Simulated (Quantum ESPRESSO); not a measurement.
# In3Se (Pm-3m) in Quantum ESPRESSO: settings compared, part 2 of 2

Quantum ESPRESSO 7.5. The steps go on from the part before.

### 3 Single point, LDA, 26.05 Å³/atom

The input, pw.in:

```
&CONTROL
  calculation = 'scf'
  prefix = 'pwscf'
  outdir = './tmp'
  pseudo_dir = './pseudo'
  tprnfor = .true.
  tstress = .true.
  disk_io = 'nowf'
/
&SYSTEM
  ibrav = 0
  nat = 4
  ntyp = 2
  ecutwfc = 56
  ecutrho = 448
  nbnd = 31
  occupations = 'smearing'
  smearing = 'fd'
  degauss = 0.00367493
/
&ELECTRONS
  conv_thr = 8d-10
  electron_maxstep = 120
  mixing_beta = 0.5
/
ATOMIC_SPECIES
In   114.8180 in_lda_v1.4.uspp.F.UPF
Se    78.9710 se_lda_v1.uspp.F.UPF
CELL_PARAMETERS angstrom
   4.7056946064    0.0000000000    0.0000000000
   0.0000000000    4.7056946064    0.0000000000
   0.0000000000    0.0000000000    4.7056946064
ATOMIC_POSITIONS crystal
In     0.5000000000    0.5000000000    0.0000000000
In     0.5000000000    0.0000000000    0.5000000000
In     0.0000000000    0.5000000000    0.5000000000
Se     0.0000000000    0.0000000000    0.0000000000
K_POINTS automatic
6 6 6 0 0 0
```

Potentials or basis: GBRV 1.5 LDA.

Launch:

```sh
$ OMP_NUM_THREADS=1 mpirun -n 2 pw.x -nk 2 -in pw.in > pw.out
```

Wall time 47 s (2 MPI ranks of Arm Neoverse V1, shared host); peak memory 0.56 GiB.

It converged, with:

```
Free energy            : -6021.3337 eV
Pressure               : -2.6 GPa
Band gap on the k mesh : none (metal or under the smearing width)
```

### 4 Single point, LDA, 26.60 Å³/atom

Edit pw.in of step 3 so:

```diff
@@ -29,5 +29,5 @@
 CELL_PARAMETERS angstrom
-   4.7056946064    0.0000000000    0.0000000000
-   0.0000000000    4.7056946064    0.0000000000
-   0.0000000000    0.0000000000    4.7056946064
+   4.7388343927    0.0000000000    0.0000000000
+   0.0000000000    4.7388343927    0.0000000000
+   0.0000000000    0.0000000000    4.7388343927
 ATOMIC_POSITIONS crystal
```

Launch:

```sh
$ OMP_NUM_THREADS=1 mpirun -n 2 pw.x -nk 2 -in pw.in > pw.out
```

Wall time 47 s (2 MPI ranks of Arm Neoverse V1, shared host); peak memory 0.58 GiB.

It converged, with:

- Free energy: -6021.2946 eV
- Pressure: -3.3 GPa
- Band gap on the k mesh: none (metal or under the smearing width)

### 5 Single point, LDA, 27.16 Å³/atom

Edit pw.in of step 4 so:

```diff
@@ -29,5 +29,5 @@
 CELL_PARAMETERS angstrom
-   4.7388343927    0.0000000000    0.0000000000
-   0.0000000000    4.7388343927    0.0000000000
-   0.0000000000    0.0000000000    4.7388343927
+   4.7715170420    0.0000000000    0.0000000000
+   0.0000000000    4.7715170420    0.0000000000
+   0.0000000000    0.0000000000    4.7715170420
 ATOMIC_POSITIONS crystal
```

Launch:

```sh
$ OMP_NUM_THREADS=1 mpirun -n 2 pw.x -nk 2 -in pw.in > pw.out
```

Run time: 48 s. Hardware: 2 MPI ranks of Arm Neoverse V1, shared host; peak memory 0.6 GiB.

The run converged. Its results:

- Free energy: -6021.2463 eV
- Pressure: -4.0 GPa
- Band gap on the k mesh: none (metal or under the smearing width)

### 6 Single point, LDA, 27.71 Å³/atom

Edit pw.in of step 5 so:

```diff
@@ -29,5 +29,5 @@
 CELL_PARAMETERS angstrom
-   4.7715170420    0.0000000000    0.0000000000
-   0.0000000000    4.7715170420    0.0000000000
-   0.0000000000    0.0000000000    4.7715170420
+   4.8037580000    0.0000000000    0.0000000000
+   0.0000000000    4.8037580000    0.0000000000
+   0.0000000000    0.0000000000    4.8037580000
 ATOMIC_POSITIONS crystal
```

Potentials or basis: GBRV 1.5 LDA.

Launch:

```sh
$ OMP_NUM_THREADS=1 mpirun -n 2 pw.x -nk 2 -in pw.in > pw.out
```

It took 48 s on 2 MPI ranks of Arm Neoverse V1, shared host; peak memory 0.6 GiB.

Results (log left out):

```yaml
Free_energy: -6021.1903 eV
Pressure: -4.5 GPa
Band_gap_on_the_k_mesh: none (metal or under the smearing width)
```

### 7 Single point, LDA, 28.27 Å³/atom

Edit pw.in of step 6 so:

```diff
@@ -29,5 +29,5 @@
 CELL_PARAMETERS angstrom
-   4.8037580000    0.0000000000    0.0000000000
-   0.0000000000    4.8037580000    0.0000000000
-   0.0000000000    0.0000000000    4.8037580000
+   4.8355718940    0.0000000000    0.0000000000
+   0.0000000000    4.8355718940    0.0000000000
+   0.0000000000    0.0000000000    4.8355718940
 ATOMIC_POSITIONS crystal
```

Launch:

```sh
$ OMP_NUM_THREADS=1 mpirun -n 2 pw.x -nk 2 -in pw.in > pw.out
```

Run time: 45 s. Hardware: 2 MPI ranks of Arm Neoverse V1, shared host; peak memory 0.62 GiB.

Results (log left out):

```
Free energy            : -6021.1274 eV
Pressure               : -4.9 GPa
Band gap on the k mesh : none (metal or under the smearing width)
```

### 8 Single point, LDA, 28.82 Å³/atom

Edit pw.in of step 7 so:

```diff
@@ -29,5 +29,5 @@
 CELL_PARAMETERS angstrom
-   4.8355718940    0.0000000000    0.0000000000
-   0.0000000000    4.8355718940    0.0000000000
-   0.0000000000    0.0000000000    4.8355718940
+   4.8669725914    0.0000000000    0.0000000000
+   0.0000000000    4.8669725914    0.0000000000
+   0.0000000000    0.0000000000    4.8669725914
 ATOMIC_POSITIONS crystal
```

Launch:

```sh
$ OMP_NUM_THREADS=1 mpirun -n 2 pw.x -nk 2 -in pw.in > pw.out
```

It took 49 s on 2 MPI ranks of Arm Neoverse V1, shared host; peak memory 0.62 GiB.

Results (log left out):

- Free energy: -6021.0584 eV
- Pressure: -5.3 GPa
- Band gap on the k mesh: none (metal or under the smearing width)

### 9 Single point, LDA, 29.38 Å³/atom

Edit pw.in of step 8 so:

```diff
@@ -29,5 +29,5 @@
 CELL_PARAMETERS angstrom
-   4.8669725914    0.0000000000    0.0000000000
-   0.0000000000    4.8669725914    0.0000000000
-   0.0000000000    0.0000000000    4.8669725914
+   4.8979732526    0.0000000000    0.0000000000
+   0.0000000000    4.8979732526    0.0000000000
+   0.0000000000    0.0000000000    4.8979732526
 ATOMIC_POSITIONS crystal
```

Potentials or basis: GBRV 1.5 LDA.

Launch:

```sh
$ OMP_NUM_THREADS=1 mpirun -n 2 pw.x -nk 2 -in pw.in > pw.out
```

Wall time 50 s (2 MPI ranks of Arm Neoverse V1, shared host); peak memory 0.64 GiB.

Results (log left out):

```
Free energy            : -6020.9848 eV
Pressure               : -5.7 GPa
Band gap on the k mesh : none (metal or under the smearing width)
```

### 10 Equation of state, LDA

This step only gathers the single runs of the series.

What came out:

```yaml
Equilibrium_volume: "24.57 Å³/atom (rough: see the caveat)"
Bulk_modulus: 49 GPa (rough)
```

Energy against volume, from the lowest point:
| volume (Å³/atom) | energy (meV/atom) |
| --- | --- |
| 26.050 | 0.00 |
| 26.604 | 9.78 |
| 27.159 | 21.85 |
| 27.713 | 35.85 |
| 28.267 | 51.57 |
| 28.822 | 68.82 |
| 29.376 | 87.24 |

Caveat: the minimum lies near or beyond the end of the volumes run.

### 11 Band structure, LDA

Edit pw.in of step 9 so:

```diff
@@ -7,3 +7,3 @@
   tstress = .true.
-  disk_io = 'nowf'
+  disk_io = 'low'
 /
@@ -29,5 +29,5 @@
 CELL_PARAMETERS angstrom
-   4.8979732526    0.0000000000    0.0000000000
-   0.0000000000    4.8979732526    0.0000000000
-   0.0000000000    0.0000000000    4.8979732526
+   4.8037580000    0.0000000000    0.0000000000
+   0.0000000000    4.8037580000    0.0000000000
+   0.0000000000    0.0000000000    4.8037580000
 ATOMIC_POSITIONS crystal
```

The input, bands.in:

```
&CONTROL
  calculation = 'bands'
  prefix = 'pwscf'
  outdir = './tmp'
  pseudo_dir = './pseudo'
  disk_io = 'low'
  verbosity = 'high'
/
&SYSTEM
  ibrav = 0
  nat = 4
  ntyp = 2
  ecutwfc = 56
  ecutrho = 448
  nbnd = 31
  occupations = 'smearing'
  smearing = 'fd'
  degauss = 0.00367493
/
&ELECTRONS
  conv_thr = 1d-08
  electron_maxstep = 120
  mixing_beta = 0.5
  diago_full_acc = .true.
  startingwfc = 'random'
/
ATOMIC_SPECIES
In   114.8180 in_lda_v1.4.uspp.F.UPF
Se    78.9710 se_lda_v1.uspp.F.UPF
CELL_PARAMETERS angstrom
   4.8037580000    0.0000000000    0.0000000000
   0.0000000000    4.8037580000    0.0000000000
   0.0000000000    0.0000000000    4.8037580000
ATOMIC_POSITIONS crystal
In     0.5000000000    0.5000000000    0.0000000000
In     0.5000000000    0.0000000000    0.5000000000
In     0.0000000000    0.5000000000    0.5000000000
Se     0.0000000000    0.0000000000    0.0000000000
K_POINTS crystal
60
 0.0000000000  0.0000000000  0.0000000000 1
 0.0000000000  0.0714285714  0.0000000000 1
 0.0000000000  0.1428571429  0.0000000000 1
 0.0000000000  0.2142857143  0.0000000000 1
 0.0000000000  0.2857142857  0.0000000000 1
 0.0000000000  0.3571428571  0.0000000000 1
 0.0000000000  0.4285714286  0.0000000000 1
 0.0000000000  0.5000000000  0.0000000000 1
 0.0714285714  0.5000000000  0.0000000000 1
 0.1428571429  0.5000000000  0.0000000000 1
 0.2142857143  0.5000000000  0.0000000000 1
 0.2857142857  0.5000000000  0.0000000000 1
 0.3571428571  0.5000000000  0.0000000000 1
 0.4285714286  0.5000000000  0.0000000000 1
 0.5000000000  0.5000000000  0.0000000000 1
 0.4545454545  0.4545454545  0.0000000000 1
 0.4090909091  0.4090909091  0.0000000000 1
 0.3636363636  0.3636363636  0.0000000000 1
 0.3181818182  0.3181818182  0.0000000000 1
 0.2727272727  0.2727272727  0.0000000000 1
 0.2272727273  0.2272727273  0.0000000000 1
 0.1818181818  0.1818181818  0.0000000000 1
 0.1363636364  0.1363636364  0.0000000000 1
 0.0909090909  0.0909090909  0.0000000000 1
 0.0454545455  0.0454545455  0.0000000000 1
 0.0000000000  0.0000000000  0.0000000000 1
 0.0357142857  0.0357142857  0.0357142857 1
 0.0714285714  0.0714285714  0.0714285714 1
 0.1071428571  0.1071428571  0.1071428571 1
 0.1428571429  0.1428571429  0.1428571429 1
 0.1785714286  0.1785714286  0.1785714286 1
 0.2142857143  0.2142857143  0.2142857143 1
 0.2500000000  0.2500000000  0.2500000000 1
 0.2857142857  0.2857142857  0.2857142857 1
 0.3214285714  0.3214285714  0.3214285714 1
 0.3571428571  0.3571428571  0.3571428571 1
 0.3928571429  0.3928571429  0.3928571429 1
 0.4285714286  0.4285714286  0.4285714286 1
 0.4642857143  0.4642857143  0.4642857143 1
 0.5000000000  0.5000000000  0.5000000000 1
 0.4545454545  0.5000000000  0.4545454545 1
 0.4090909091  0.5000000000  0.4090909091 1
 0.3636363636  0.5000000000  0.3636363636 1
 0.3181818182  0.5000000000  0.3181818182 1
 0.2727272727  0.5000000000  0.2727272727 1
 0.2272727273  0.5000000000  0.2272727273 1
 0.1818181818  0.5000000000  0.1818181818 1
 0.1363636364  0.5000000000  0.1363636364 1
 0.0909090909  0.5000000000  0.0909090909 1
 0.0454545455  0.5000000000  0.0454545455 1
 0.0000000000  0.5000000000  0.0000000000 1
 0.5000000000  0.5000000000  0.0000000000 1
 0.5000000000  0.5000000000  0.0625000000 1
 0.5000000000  0.5000000000  0.1250000000 1
 0.5000000000  0.5000000000  0.1875000000 1
 0.5000000000  0.5000000000  0.2500000000 1
 0.5000000000  0.5000000000  0.3125000000 1
 0.5000000000  0.5000000000  0.3750000000 1
 0.5000000000  0.5000000000  0.4375000000 1
 0.5000000000  0.5000000000  0.5000000000 1
```

Launch:

```sh
$ OMP_NUM_THREADS=1 mpirun -n 2 pw.x -nk 2 -in pw.in > pw.out
$ OMP_NUM_THREADS=1 mpirun -n 2 pw.x -nk 2 -in bands.in > bands.out
```

It took 3.9 min on 2 MPI ranks of Arm Neoverse V1, shared host; peak memory 0.6 GiB.

Results (log left out):

| Item | Value |
| --- | --- |
| Free energy | -6021.1903 eV |
| Pressure | -4.5 GPa |
| Band gap on the k mesh | none (metal or under the smearing width) |

Levels at the corners of the path, in eV from the Fermi level:
```csv
point,band 21,band 22,band 23,band 24,band 25,band 26
Γ,-2.41,-2.41,1.05,1.05,1.05,4.03
X,-1.90,-1.05,-0.16,-0.16,1.34,3.59
M,-0.94,-0.79,-0.79,1.26,1.70,1.70
Γ,-2.41,-2.41,1.05,1.05,1.05,4.03
R,-4.17,-4.17,-3.22,2.91,2.91,2.91
X,-1.90,-1.05,-0.16,-0.16,1.34,3.59
M,-0.94,-0.79,-0.79,1.26,1.70,1.70
R,-4.17,-4.17,-3.22,2.91,2.91,2.91
```

Caveat: some levels on the path didn't converge; spin-orbit coupling is left out, which moves the levels of the heavy elements.

### 12 For comparison

An earlier run on the cell as given: functional PBEsol; potentials or basis GBRV 1.5 PBEsol; cutoff 762 eV; density cutoff 6095 eV; k mesh 6 × 6 × 6; occupations fermi-dirac, width 0.05 eV; no spin polarisation.

- Pressure: -3.1 GPa
- Band gap on the k mesh: none (metal or under the smearing width)

### 13 Summary

```tsv
task	level	potentials or basis	form of the LDA correlation	gap on the mesh (eV)	pressure (GPa)
band structure	PBEsol	GBRV 1.5 PBEsol	-	none	-3.1
equation of state	LDA	GBRV 1.5 LDA	PZ81	-	-
band structure	LDA	GBRV 1.5 LDA	PZ81	none	-4.5
single point	PBEsol	GBRV 1.5 PBEsol	-	none	-3.1
```

Alike in all rows: no spin polarisation; cell as given; k mesh 6 × 6 × 6; cutoff (eV) 762; smearing fermi-dirac 0.05 eV.

Caveats: some levels on the path didn't converge (some runs); spin-orbit coupling is left out, which moves the levels of the heavy elements (some runs); the minimum lies near or beyond the end of the volumes run (some runs).

Absolute energies hang on the potentials; compare differences alone.
